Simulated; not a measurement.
**BrClH2O2Zr: single points with varied inputs**

Aim: run BrClH2O2Zr under a spread of inputs, and see what each costs and gives.

Program: an electronic-structure code, Gaussian basis. Level of theory: the settings change from run to run. These are calculated values, not measurements.

## Step 1: The molecule

The geometry comes from an earlier relaxation with PBE0-D4 in a triple-zeta def2 set; it is a stationary point, not always the lowest conformer. Zr takes a core potential in def2 sets; no spin-orbit term is included.

7 atoms, charge 0, spin multiplicity 1.

Atoms are counted from 1 here; the program's logs count them from 0.

Bond lengths: O1–Zr2 1.892 Å, O1–H6 0.953 Å, Zr2–O3 1.892 Å, Zr2–Cl4 2.356 Å, Zr2–Br5 2.518 Å, O3–H7 0.953 Å. Angles: Zr2–O1–H6 171.7°, O1–Zr2–O3 110.6°, O1–Zr2–Cl4 108.9°, O1–Zr2–Br5 109.0°, O3–Zr2–Cl4 108.9°, O3–Zr2–Br5 109.0°, Cl4–Zr2–Br5 110.5°, Zr2–O3–H7 171.6°.

## Step 2: B3LYP5/STO-3G

Options: relativity set to scalar.

in.yaml

```yaml
crystal:
  periodic: [false, false, false]
  atoms:
    - {symbol: O, position_ang: [-1.239892, 0.659045, 0.949705]}
    - {symbol: Zr, position_ang: [-0.053237, 0.059163, -0.396434]}
    - {symbol: O, position_ang: [1.359730, -0.946899, 0.359597]}
    - {symbol: Cl, position_ang: [-1.239704, -1.306698, -1.904833]}
    - {symbol: Br, position_ang: [0.910162, 2.056574, -1.588176]}
    - {symbol: H, position_ang: [-1.750850, 0.902341, 1.716817]}
    - {symbol: H, position_ang: [2.013800, -1.423536, 0.863323]}
basis:
  gaussian: {orbitals: STO-3G}
hamiltonian: {xc: {name: B3LYP5}, pseudopotentials: {relativity: scalar}}
output: {forces: true}
```

Run with:

```sh
$ dft run in.yaml --threads 4 --pin off --events-out ev --progress --plain --max-ram 10444MiB
```

What it wrote:

```text
Functional definition: B3LYP5
  name "B3LYP5"
  cite "Stephens, Devlin, Chabalowski & Frisch, J. Phys. Chem. 98, 11623 (1994) doi:10.1021/j100096a001"
  cite "Becke, Phys. Rev. A 38, 3098 (1988) doi:10.1103/PhysRevA.38.3098"
  cite "Lee, Yang & Parr, Phys. Rev. B 37, 785 (1988) doi:10.1103/PhysRevB.37.785"
  cite "Vosko, Wilk & Nusair, Can. J. Phys. 58, 1200 (1980) doi:10.1139/p80-159"
  parameter a0 = 0.2
  parameter ax = 0.72
  parameter ac = 0.81
  exchange = (1 - a0 - ax)*slater_x + ax*b88_x + a0*exact_x
  correlation = (1 - ac)*vwn5_c + ac*lyp_c
779 factors; integrals over basis functions are off by at most 4.6e-5 eV
mean field evaluation 1: about -182955.1819 eV, gradient 2.1e1 eV
mean field evaluation 2: about -182951.8745 eV, gradient 4.2e1 eV
mean field evaluation 4: about -182956.8059 eV, gradient 1.8e0 eV
mean field evaluation 8: about -182956.7717 eV, gradient 1.2e-1 eV
mean field -182956.77174710 eV, -6723.5373491520 hartree, gradient 4.0e-5 eV, S^2 0.000000; 0 other end points of the search recorded, 0 dependent functions left out
the calculation of the forces begins
reference -182956.77195940 eV, -6723.5373569539 hartree; 55, 55 occupied and 11, 11 virtual orbitals, 779 factors
Total energy: -182956.77195940 eV, -6723.5373569539 hartree
Relativity: scalar
Atom 0 at    -1.239892     0.659045     0.949705 Å, force     2.656052    -1.259257    -3.810465 eV/Å
Atom 1 at    -0.053237     0.059163    -0.396434 Å, force     0.637901     0.633693     1.089463 eV/Å
Atom 2 at     1.359730    -0.946899     0.359597 Å, force    -3.340502     2.445711    -2.452661 eV/Å
Atom 3 at    -1.239704    -1.306698    -1.904833 Å, force     0.025331     0.017486     0.062803 eV/Å
Atom 4 at     0.910162     2.056574    -1.588176 Å, force    -0.478883    -1.009121     0.636246 eV/Å
Atom 5 at    -1.750850     0.902341     1.716817 Å, force    -1.741898     0.816678     2.687666 eV/Å
Atom 6 at     2.013800    -1.423536     0.863323 Å, force     2.241999    -1.645191     1.786947 eV/Å
Dipole moment:     0.185446    -0.073494     1.018371 e Å
```

It took 1.2 s on 4 threads of Arm Neoverse V2, shared host.

Largest force 4.812 eV/Å, dipole 4.98 D.

## Step 3: SPW92/def2-TZVPD

Set apart from the defaults: atoms shaken by 0.15 Å, finite nuclei, the search for lower states set to full.

in.yaml

```yaml
crystal:
  periodic: [false, false, false]
  atoms:
    - {symbol: O, position_ang: [-1.132185, 0.667745, 0.950733]}
    - {symbol: Zr, position_ang: [-0.142356, -0.017342, -0.532874]}
    - {symbol: O, position_ang: [1.524826, -0.960988, 0.751097]}
    - {symbol: Cl, position_ang: [-1.197585, -1.203478, -1.901552]}
    - {symbol: Br, position_ang: [0.871130, 2.109451, -1.696395]}
    - {symbol: H, position_ang: [-1.741870, 0.888489, 1.785013]}
    - {symbol: H, position_ang: [1.910363, -1.438224, 0.865289]}
basis:
  gaussian: {orbitals: def2-TZVPD, nuclear_model: gaussian}
hamiltonian: {xc: {name: SPW92}}
scf: {lower_state_search: full}
output: {forces: true}
```

The command is unchanged.

What it wrote:

```text
Functional definition: SPW92
  name "SPW92"
  cite "Dirac, Proc. Camb. Phil. Soc. 26, 376 (1930) doi:10.1017/S0305004100016108"
  cite "Slater, Phys. Rev. 81, 385 (1951) doi:10.1103/PhysRev.81.385"
  cite "Perdew & Wang, Phys. Rev. B 45, 13244 (1992) doi:10.1103/PhysRevB.45.13244"
  exchange = slater_x
  correlation = pw_c
1491 factors; their error is unknown
mean field evaluation 1: about -87785.9015 eV, gradient 1.1e2 eV
mean field evaluation 2: about -87394.6573 eV, gradient 3.4e2 eV
mean field evaluation 4: about -87795.2173 eV, gradient 6.9e1 eV
mean field evaluation 8: about -87807.1962 eV, gradient 4.6e0 eV
mean field evaluation 16: about -87807.2199 eV, gradient 1.0e-2 eV
mean field evaluation 32: about -87689.0282 eV, gradient 2.3e2 eV
mean field evaluation 64: about -87748.5968 eV, gradient 1.6e2 eV
mean field -87807.21989807 eV, -3226.8558133829 hartree, gradient 2.1e-5 eV, S^2 0.000000; 3 other end points of the search recorded, 0 dependent functions left out
the calculation of the forces begins
reference -87807.21997135 eV, -3226.8558160757 hartree; 41, 41 occupied and 200, 200 virtual orbitals, 1491 factors
Total energy: -87807.21997135 eV, -3226.8558160757 hartree
Atom 0 at    -1.132185     0.667745     0.950733 Å, force    -1.851216     0.293481     1.598520 eV/Å
Atom 1 at    -0.142356    -0.017342    -0.532874 Å, force     6.464226     3.312243     6.760791 eV/Å
Atom 2 at     1.524826    -0.960988     0.751097 Å, force   -44.508130    53.203546   -14.557142 eV/Å
Atom 3 at    -1.197585    -1.203478    -1.901552 Å, force    -2.930815    -3.174169    -3.594556 eV/Å
Atom 4 at     0.871130     2.109451    -1.696395 Å, force    -0.637302    -1.231116     0.474728 eV/Å
Atom 5 at    -1.741870     0.888489     1.785013 Å, force     1.923691    -0.720589    -2.696462 eV/Å
Atom 6 at     1.910363    -1.438224     0.865289 Å, force    41.539546   -51.683396    12.014121 eV/Å
Dipole moment:    -0.659120    -0.296557     0.116631 e Å
```

Wall time 4.9 s (4 threads of Arm Neoverse V2, shared host); peak memory 0.73 GiB.

Largest force 70.877 eV/Å, dipole 3.52 D.

## Step 4: CCSD(T)/STO-3G

Options: atoms shaken by 0.08 Å, a grid of angular degree 11.

in.yaml

```yaml
crystal:
  periodic: [false, false, false]
  atoms:
    - {symbol: O, position_ang: [-1.405995, 0.771229, 0.956088]}
    - {symbol: Zr, position_ang: [0.039655, 0.084053, -0.285771]}
    - {symbol: O, position_ang: [1.366698, -0.963572, 0.319537]}
    - {symbol: Cl, position_ang: [-1.245271, -1.393394, -1.913443]}
    - {symbol: Br, position_ang: [0.935506, 2.019210, -1.545124]}
    - {symbol: H, position_ang: [-1.748770, 1.012597, 1.627194]}
    - {symbol: H, position_ang: [2.016373, -1.393033, 0.978245]}
basis:
  gaussian: {orbitals: STO-3G, final_grid: {core_spheres: 5, valence_spheres: 4, degree: 11}}
hamiltonian: {xc: {name: HF}}
correlation: {method: ccsd_t}
```

Launched as before.

What it wrote:

```text
Functional definition: HF
  name "HF"
  cite "Fock, Z. Phys. 61, 126 (1930) doi:10.1007/BF01340294"
  parent pbe
  exchange = exact_x
  correlation = 0
777 factors; integrals over basis functions are off by at most 7.4e-5 eV
mean field evaluation 1: about -180996.1022 eV, gradient 3.3e1 eV
mean field evaluation 2: about -180996.1301 eV, gradient 3.3e1 eV
mean field evaluation 4: about -181000.1893 eV, gradient 2.1e0 eV
mean field evaluation 8: about -181000.2046 eV, gradient 3.8e-4 eV
mean field evaluation 16: about -181000.1671 eV, gradient 6.8e-2 eV
mean field -181000.20457796 eV, -6651.6348318951 hartree, gradient 2.9e-6 eV, S^2 0.000000; 0 other end points of the search recorded, 0 dependent functions left out
30 core orbitals not correlated: weight in the atoms' cores, before any rotation towards them, 1.000 or more for the frozen orbitals, at most 0.000 for the correlated occupied ones
reference -181000.20457796 eV, -6651.6348318951 hartree; 25, 25 occupied and 11, 11 virtual orbitals, 777 factors
second order -5.57451797 eV of doubles, -0.00000000 eV of singles
cycle   1  -5.37264273 eV  change    2.0e-1 eV  update   1.7e-1
cycle   2  -5.86233845 eV  change   -4.9e-1 eV  update   5.6e-2
cycle   3  -5.92947647 eV  change   -6.7e-2 eV  update   3.0e-2
cycle   4  -5.93700453 eV  change   -7.5e-3 eV  update   5.7e-3
cycle   5  -5.93731617 eV  change   -3.1e-4 eV  update   2.4e-3
cycle   6  -5.93684393 eV  change    4.7e-4 eV  update   6.4e-4
cycle   7  -5.93667918 eV  change    1.6e-4 eV  update   2.4e-4
cycle   8  -5.93663643 eV  change    4.3e-5 eV  update   7.8e-5
cycle   9  -5.93666303 eV  change   -2.7e-5 eV  update   2.8e-5
perturbative correction -0.50463838 eV, -0.0185451183 hartree
Total energy: -181006.64587937 eV, -6651.8715453556 hartree
```

It took 0.7 s on 4 threads of Arm Neoverse V2, shared host.

T1 0.018.

## Step 5: wB97/def2-TZVPP

Options: high accuracy, the search for lower states set to off.

in.yaml

```yaml
crystal:
  periodic: [false, false, false]
  atoms:
    - {symbol: O, position_ang: [-1.239892, 0.659045, 0.949705]}
    - {symbol: Zr, position_ang: [-0.053237, 0.059163, -0.396434]}
    - {symbol: O, position_ang: [1.359730, -0.946899, 0.359597]}
    - {symbol: Cl, position_ang: [-1.239704, -1.306698, -1.904833]}
    - {symbol: Br, position_ang: [0.910162, 2.056574, -1.588176]}
    - {symbol: H, position_ang: [-1.750850, 0.902341, 1.716817]}
    - {symbol: H, position_ang: [2.013800, -1.423536, 0.863323]}
basis:
  gaussian: {orbitals: def2-TZVPP}
hamiltonian: {xc: {name: wB97}}
accuracy: high
scf: {lower_state_search: off}
```

Launched as before.

What it wrote:

```text
Functional definition: wB97
  name "wB97"
  cite "Chai & Head-Gordon, J. Chem. Phys. 128, 084106 (2008) doi:10.1063/1.2834918"
  cite "Becke, J. Chem. Phys. 107, 8554 (1997) doi:10.1063/1.475007"
  parameter omega = 0.4/bohr
  parameter cx1 = 1.13116
  parameter cx2 = -2.74915
  parameter cx3 = 12.0900
  parameter cx4 = -5.71642
  parameter css1 = -2.55352
  parameter css2 = 11.8926
  parameter css3 = -26.9452
  parameter css4 = 17.0927
  parameter cos1 = 3.99051
  parameter cos2 = -17.0066
  parameter cos3 = 1.07292
  parameter cos4 = 8.88211
  # The coefficients of nought are those of the uniform gas.
  exchange = spin_sum(e_x_unif_sr(omega)*poly(b97_u_x, 1, cx1, cx2, cx3, cx4)) + exact_x_lr(omega)
  correlation = spin_sum(e_c_pw_same_spin*poly(b97_u_same, 1, css1, css2, css3, css4))
      + integral(e_c_pw_opposite_spin*poly(b97_u_opposite, 1, cos1, cos2, cos3, cos4))
these checks for a lower state are left out or cut short: stability, starts, cluster_reference, orbital_swaps, neighbouring_geometries, increment
3729 factors; integrals over basis functions are off by at most 8.9e-8 eV
812 factors; integrals over basis functions are off by at most 2.1e-9 eV
mean field evaluation 1: about -87979.9903 eV, gradient 7.7e1 eV
mean field evaluation 2: about -87969.3627 eV, gradient 1.1e2 eV
mean field evaluation 4: about -87989.8389 eV, gradient 2.2e0 eV
mean field evaluation 8: about -87989.8598 eV, gradient 2.7e-1 eV
mean field evaluation 16: about -87989.8600 eV, gradient 1.9e-4 eV
mean field -87989.85996145 eV, -3233.5677119140 hartree, gradient 7.1e-8 eV, S^2 0.000000; 0 other end points of the search recorded, 0 dependent functions left out
reference -87989.85995972 eV, -3233.5677118504 hartree; 41, 41 occupied and 195, 195 virtual orbitals, 3729 factors
Total energy: -87989.85995972 eV, -3233.5677118504 hartree
Checks for a lower state left out: stability, starts, cluster_reference, orbital_swaps, neighbouring_geometries, increment
```

It took 18 s on 4 threads of Arm Neoverse V2, shared host; peak memory 1.3 GiB.

## Step 6: B3LYP5/def2-TZVPP

This run has multiplicity 3, atoms shaken by 0.15 Å, high accuracy.

in.yaml

```yaml
crystal:
  periodic: [false, false, false]
  atoms:
    - {symbol: O, position_ang: [-0.894878, 0.768529, 0.803431]}
    - {symbol: Zr, position_ang: [-0.260376, 0.108784, -0.392554]}
    - {symbol: O, position_ang: [1.183452, -0.977072, 0.231578]}
    - {symbol: Cl, position_ang: [-1.056165, -1.341886, -1.673447]}
    - {symbol: Br, position_ang: [1.263296, 2.269488, -1.390958]}
    - {symbol: H, position_ang: [-1.692375, 1.160641, 1.666672]}
    - {symbol: H, position_ang: [1.885454, -1.456172, 0.679910]}
basis:
  gaussian: {orbitals: def2-TZVPP}
magnetization: {spin_polarized: true, initial_magnetization: 2}
hamiltonian: {xc: {name: B3LYP5}}
accuracy: high
output: {forces: true}
```

Launched as before.

What it wrote:

```text
Functional definition: B3LYP5
  name "B3LYP5"
  cite "Stephens, Devlin, Chabalowski & Frisch, J. Phys. Chem. 98, 11623 (1994) doi:10.1021/j100096a001"
  cite "Becke, Phys. Rev. A 38, 3098 (1988) doi:10.1103/PhysRevA.38.3098"
  cite "Lee, Yang & Parr, Phys. Rev. B 37, 785 (1988) doi:10.1103/PhysRevB.37.785"
  cite "Vosko, Wilk & Nusair, Can. J. Phys. 58, 1200 (1980) doi:10.1139/p80-159"
  parameter a0 = 0.2
  parameter ax = 0.72
  parameter ac = 0.81
  exchange = (1 - a0 - ax)*slater_x + ax*b88_x + a0*exact_x
  correlation = (1 - ac)*vwn5_c + ac*lyp_c
3771 factors; integrals over basis functions are off by at most 5.2e-8 eV
mean field evaluation 1: about -87952.4846 eV, gradient 6.9e1 eV
mean field evaluation 2: about -87830.7547 eV, gradient 1.7e2 eV
mean field evaluation 4: about -87960.4307 eV, gradient 3.8e1 eV
mean field evaluation 8: about -87968.3706 eV, gradient 1.8e0 eV
mean field evaluation 16: about -87968.4947 eV, gradient 1.9e-1 eV
mean field evaluation 32: about -87968.5755 eV, gradient 6.0e-2 eV
mean field evaluation 64: about -87968.4549 eV, gradient 6.7e-1 eV
mean field evaluation 96: about -87968.5257 eV, gradient 1.2e0 eV
mean field -87968.57583613 eV, -3232.7855347356 hartree, gradient 2.6e-8 eV, S^2 2.009562; 10 other end points of the search recorded, 0 dependent functions left out
the calculation of the forces begins
reference -87968.57587989 eV, -3232.7855363438 hartree; 42, 40 occupied and 194, 196 virtual orbitals, 3771 factors
Total energy: -87968.57587989 eV, -3232.7855363438 hartree
Atom 0 at    -0.894878     0.768529     0.803431 Å, force    -9.913812     9.308885    17.014906 eV/Å
Atom 1 at    -0.260376     0.108784    -0.392554 Å, force    12.354362    -3.018756   -13.747529 eV/Å
Atom 2 at     1.183452    -0.977072     0.231578 Å, force     2.503230    -1.188065     0.848834 eV/Å
Atom 3 at    -1.056165    -1.341886    -1.673447 Å, force    -4.137496    -5.860181    -5.242154 eV/Å
Atom 4 at     1.263296     2.269488    -1.390958 Å, force     0.339586     0.167447    -0.181983 eV/Å
Atom 5 at    -1.692375     1.160641     1.666672 Å, force    -0.952291     0.499127     1.294891 eV/Å
Atom 6 at     1.885454    -1.456172     0.679910 Å, force    -0.193578     0.091542     0.013035 eV/Å
Dipole moment:     0.592280     0.073403    -0.304725 e Å
```

It took 93 s on 4 threads of Arm Neoverse V2, shared host; peak memory 2.1 GiB.

Largest force 21.782 eV/Å, dipole 3.22 D, ⟨S²⟩ 2.010.

## Step 7: PBEsol/x2c-TZVPPall

This run has finite nuclei, high accuracy, the search for lower states set to light.

in.yaml

```yaml
crystal:
  periodic: [false, false, false]
  atoms:
    - {symbol: O, position_ang: [-1.239892, 0.659045, 0.949705]}
    - {symbol: Zr, position_ang: [-0.053237, 0.059163, -0.396434]}
    - {symbol: O, position_ang: [1.359730, -0.946899, 0.359597]}
    - {symbol: Cl, position_ang: [-1.239704, -1.306698, -1.904833]}
    - {symbol: Br, position_ang: [0.910162, 2.056574, -1.588176]}
    - {symbol: H, position_ang: [-1.750850, 0.902341, 1.716817]}
    - {symbol: H, position_ang: [2.013800, -1.423536, 0.863323]}
basis:
  gaussian: {orbitals: x2c-TZVPPall, nuclear_model: gaussian}
hamiltonian: {xc: {name: PBEsol}}
accuracy: high
scf: {lower_state_search: light}
```

The command is unchanged.

What it wrote:

```text
Functional definition: PBEsol
  name "PBEsol"
  cite "Perdew et al., Phys. Rev. Lett. 100, 136406 (2008) doi:10.1103/PhysRevLett.100.136406"
  cite "Perdew, Burke & Ernzerhof, Phys. Rev. Lett. 77, 3865 (1996) doi:10.1103/PhysRevLett.77.3865"
  parent pbesol
  exchange = pbesol_x
  correlation = pbesol_c
4014 factors; integrals over basis functions are off by at most 2.6e-8 eV
mean field evaluation 1: about -185357.9729 eV, gradient 9.4e1 eV
mean field evaluation 2: about -185195.9021 eV, gradient 2.8e2 eV
mean field evaluation 4: about -185368.1935 eV, gradient 4.2e1 eV
mean field evaluation 8: about -185372.3301 eV, gradient 6.7e-1 eV
mean field evaluation 16: about -185372.3261 eV, gradient 3.2e-4 eV
mean field -185372.32608033 eV, -6812.3073335767 hartree, gradient 4.3e-8 eV, S^2 0.000000; 0 other end points of the search recorded, 0 dependent functions left out
reference -185372.32608667 eV, -6812.3073338095 hartree; 55, 55 occupied and 204, 204 virtual orbitals, 4014 factors
Total energy: -185372.32608667 eV, -6812.3073338095 hartree
Relativity: scalar
```

Wall time 13 s (4 threads of Arm Neoverse V2, shared host); peak memory 1.5 GiB.

## Step 8: HSE06/def2-TZVP

Set apart from the defaults: atoms shaken by 0.08 Å, D4 dispersion.

in.yaml

```yaml
crystal:
  periodic: [false, false, false]
  atoms:
    - {symbol: O, position_ang: [-1.262077, 0.613682, 0.888484]}
    - {symbol: Zr, position_ang: [0.085638, 0.020042, -0.429846]}
    - {symbol: O, position_ang: [1.425132, -0.867995, 0.424569]}
    - {symbol: Cl, position_ang: [-1.308740, -1.125105, -1.884015]}
    - {symbol: Br, position_ang: [0.983665, 2.100359, -1.640376]}
    - {symbol: H, position_ang: [-1.791363, 0.776662, 1.773552]}
    - {symbol: H, position_ang: [2.018702, -1.354526, 0.729692]}
basis:
  gaussian: {orbitals: def2-TZVP}
hamiltonian: {xc: {name: HSE06}, dispersion: d4}
```

Launched as before.

What it wrote:

```text
Functional definition: HSE06
  name "HSE06"
  cite "Heyd, Scuseria & Ernzerhof, J. Chem. Phys. 118, 8207 (2003) doi:10.1063/1.1564060"
  cite "Krukau, Vydrov, Izmaylov & Scuseria, J. Chem. Phys. 125, 224106 (2006) doi:10.1063/1.2404663"
  cite "Heyd & Scuseria, J. Chem. Phys. 120, 7274 (2004) doi:10.1063/1.1668634"
  cite "Ernzerhof & Perdew, J. Chem. Phys. 109, 3313 (1998) doi:10.1063/1.476928"
  cite "Perdew, Burke & Ernzerhof, Phys. Rev. Lett. 77, 3865 (1996) doi:10.1103/PhysRevLett.77.3865"
  parent pbe
  parameter a = 0.25
  parameter omega = 0.11/bohr
  # The whole range is PBE's own exchange, as in plane waves. The composition of these papers is wPBEh.
  exchange = pbe_x - a*pbe_x_sr(omega) + a*exact_x_sr(omega)
  correlation = pbe_c
1470 factors; their error is unknown
92 factors; integrals over basis functions are off by at most 2.4e-6 eV
mean field evaluation 1: about -87955.8690 eV, gradient 8.6e1 eV
mean field evaluation 2: about -87853.4329 eV, gradient 2.4e2 eV
mean field evaluation 4: about -87966.7739 eV, gradient 2.0e1 eV
mean field evaluation 8: about -87967.7212 eV, gradient 2.9e-1 eV
mean field evaluation 16: about -87968.2266 eV, gradient 4.6e-4 eV
mean field -87968.22659976 eV, -3232.7727005355 hartree, gradient 2.5e-5 eV, S^2 0.000000; 0 other end points of the search recorded, 0 dependent functions left out
reference -87968.22666785 eV, -3232.7727030379 hartree; 41, 41 occupied and 158, 158 virtual orbitals, 1470 factors
Total energy: -87968.39597663 eV, -3232.7789250207 hartree
```

Run time: 2.6 s. Hardware: 4 threads of Arm Neoverse V2, shared host; peak memory 0.55 GiB.

## Step 9: All runs side by side

| level | charge | multiplicity | geometry | functions | energy (eV) | time |
| --- | --- | --- | --- | --- | --- | --- |
| B3LYP5/STO-3G | 0 | 1 | relaxed | 66 | -182956.772 | 1.2 s |
| SPW92/def2-TZVPD | 0 | 1 | shaken | 241 | -87807.220 | 4.9 s |
| CCSD(T)/STO-3G | 0 | 1 | shaken | 66 | -181006.646 | 0.7 s |
| wB97/def2-TZVPP | 0 | 1 | relaxed | 236 | -87989.860 | 18 s |
| B3LYP5/def2-TZVPP | 0 | 3 | shaken | 236 | -87968.576 | 93 s |
| PBEsol/x2c-TZVPPall | 0 | 1 | relaxed | 259 | -185372.326 | 13 s |
| HSE06/def2-TZVP | 0 | 1 | shaken | 199 | -87968.396 | 2.6 s |

## Step 10: Results

| quantity | value |
| --- | --- |
| runs | 7 |
| quickest | CCSD(T)/STO-3G, 0.7 s |
| slowest | B3LYP5/def2-TZVPP, 93 s |
| spread of total energies, same state and geometry | 97382.5 eV |

Run time spans a factor of 132, from CCSD(T)/STO-3G to B3LYP5/def2-TZVPP. The jobs differ in tasks and options as well as level. Total energies at one charge and spin differ by 97382 eV between levels, so only differences within one level mean anything. Some of these runs are scalar-relativistic and others not, which shifts the totals of all-electron atoms past neon by eV; core potentials, where a basis has them, take the core out of the total altogether. At the PBE0-D4/def2-TZVP geometry and in the same state, runs without warnings or point charges leave forces up to 4.81 eV/Å (B3LYP5/STO-3G), against 70.9 eV/Å where the atoms were moved.
